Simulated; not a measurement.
# Mg (Im-3m): convergence test of the plane-wave cutoff from a Python script

How high a cutoff does Mg (Im-3m) need? Wanted for Mg (Im-3m): a convergence test of the plane-wave cutoff.

This is Mg in the bcc structure; at room conditions it is hcp.

Program: the Python package of the program. Level of theory: DFT r2SCAN, plane waves, PAW. These are calculated values, not measurements.

### 1 The system

The structure is cubic, space group Im-3m (No. 229). The conventional cell has a = 2.953 Å, b = 2.953 Å, c = 2.953 Å, α = 90.00°, β = 90.00°, γ = 90.00°. Mg (site symmetry m-3m) is surrounded by 8 Mg at 2.56 Å.

No structure file is read: the coordinates are typed or built in the script.

### 2 The script

mg_ecut.py

```python
# -*- coding: utf-8 -*-
"""Cutoff test for Mg."""

import argparse
import warnings

import dft as az
from pymatgen.core import Lattice, Structure
from pymatgen.io.ase import AseAtomsAdaptor
from tabulate import tabulate

parser = argparse.ArgumentParser(description="Cutoff test for Mg.")
parser.add_argument("--scf-tol", type=float, default=1e-06, help="SCF tolerance (eV)")
parser.add_argument("--beta", type=float, default=0.6, help="density mixing step")
parser.add_argument("--functional", required=True, help="exchange-correlation functional")
parser.add_argument("--smearing-width", type=float, default=0.1, help="smearing width (eV)")
args = parser.parse_args()

warnings.simplefilter("ignore", az.DeckWarning)

pmg_structure = Structure(
    Lattice([(-1.4765, 1.4765, 1.4765), (1.4765, -1.4765, 1.4765), (1.4765, 1.4765, -1.4765)]),
    ["Mg"],
    [
        (0.0, 0.0, 0.0),
    ],
)
cell = az.Crystal.from_ase(AseAtomsAdaptor.get_atoms(pmg_structure))

calc = (
    cell.calculation()
    .scf(tolerance=args.scf_tol)
    .mixing("broyden", ndim=8, beta=args.beta)
    .kpoints(8, shift=0.5)
    .functional(args.functional)
    .occupations(az.OccupationsMethod.FERMI_DIRAC, width=args.smearing_width)
)

rows = []
for value in [300, 400, 500, 600, 700, 800]:
    summary = calc.basis(value).run(threads=1, backend="cpu").report
    rows.append((value, summary["free_energy_ev"] / len(summary["lattice"]["sites"]), summary["n_iterations"], summary["n_pw"]))

print(tabulate(rows, headers=["cutoff (eV)", "F/atom (eV)", "iterations", "plane waves"], floatfmt=".4f", tablefmt="github"))

# the last row is the reference
for row in rows[:-1]:
    shift = 1000 * (row[1] - rows[-1][1])
    print(f"{row[0]}: {shift:+.2f} meV/atom" + ("  (within 1 meV)" if abs(shift) < 1 else ""))
```

### 3 The input behind the calls

The package turns the script's settings into the engine's input (first run):

```yaml
crystal:
  lattice:
    - [-1.4765, 1.4765, 1.4765]
    - [1.4765, -1.4765, 1.4765]
    - [1.4765, 1.4765, -1.4765]
  atoms:
    - { symbol: Mg, position: [0.0, 0.0, 0.0] }
basis:
  ecutwfc: 300.0
kpoints:
  mp_grid:
    grid: [8, 8, 8]
    shift: [0.5, 0.5, 0.5]
hamiltonian:
  xc: r2scan
scf:
  convergence:
    dr2_threshold: 1.0e-06
  mixing:
    algorithm: broyden
    beta: 0.6
    ndim: 8
  occupations:
    method: fermi_dirac
    width: 0.1
```

### 4 Launch

Launch:

```console
$ python mg_ecut.py --functional r2scan
```

The log of the run:

```text
|   cutoff (eV) |   F/atom (eV) |   iterations |   plane waves |
|---------------|---------------|--------------|---------------|
|           300 |    -1925.1500 |            4 |           141 |
|           400 |    -1925.1718 |            4 |           225 |
|           500 |    -1925.1730 |            4 |           321 |
|           600 |    -1925.1747 |            4 |           429 |
|           700 |    -1925.1753 |            4 |           555 |
|           800 |    -1925.1754 |            4 |           675 |
300: +25.45 meV/atom
400: +3.57 meV/atom
500: +2.43 meV/atom
600: +0.76 meV/atom  (within 1 meV)
700: +0.08 meV/atom  (within 1 meV)
```

Wall time 7 s (1 thread of Arm Neoverse N1, shared host); peak memory 0.4 GiB.

### 5 Inputs of later runs

The engine's inputs for some of the other runs:

Run 3, against run 1:

```diff
@@ -9 +9 @@
-  ecutwfc: 300.0
+  ecutwfc: 500.0
```

Run 4, against run 1:

```diff
@@ -9 +9 @@
-  ecutwfc: 300.0
+  ecutwfc: 600.0
```

Run 5, against run 1:

```diff
@@ -9 +9 @@
-  ecutwfc: 300.0
+  ecutwfc: 700.0
```

### 6 What each run gave

One row for each of the 6 runs:

```
run  cutoff (eV)  energy from run 6 (meV/atom)  SCF cycles  CPU time (s)
  1          300                         25.45           4          0.63
  2          400                          3.57           4          0.62
  3          500                          2.43           4          0.72
  4          600                          0.76           4             1
  5          700                          0.08           4           1.1
  6          800                          0.00           4           1.1
```

Energies are free energies F = E - TS of the smeared occupations. 

### 7 Outcome

```
                              quantity           value
                         runs compared               6
       last run but one, from the last  +0.08 meV/atom
within 5 meV/atom of the last run from             400
```

In words: Runs 1, 2: each has a cutoff under the recommended one; the sweep itself shows how far that matters. From 600 eV on it stays within 1 meV an atom of the value at 800 eV; the first row (300 eV) is off by 25.5 meV and the last but one by 0.08 meV. The energy falls steadily, as expected when plane waves are added. Notes:
- The mesh is modest for a metal, so energies can be off by several to tens of meV an atom and pressures by half a GPa or more; differences at equal mesh fare better.
- This isn't the structure that Mg takes at ambient conditions.
- Shifts are counted from the last row, which is itself no proven limit.
- The script silences the warnings on its input, which a real study should read.
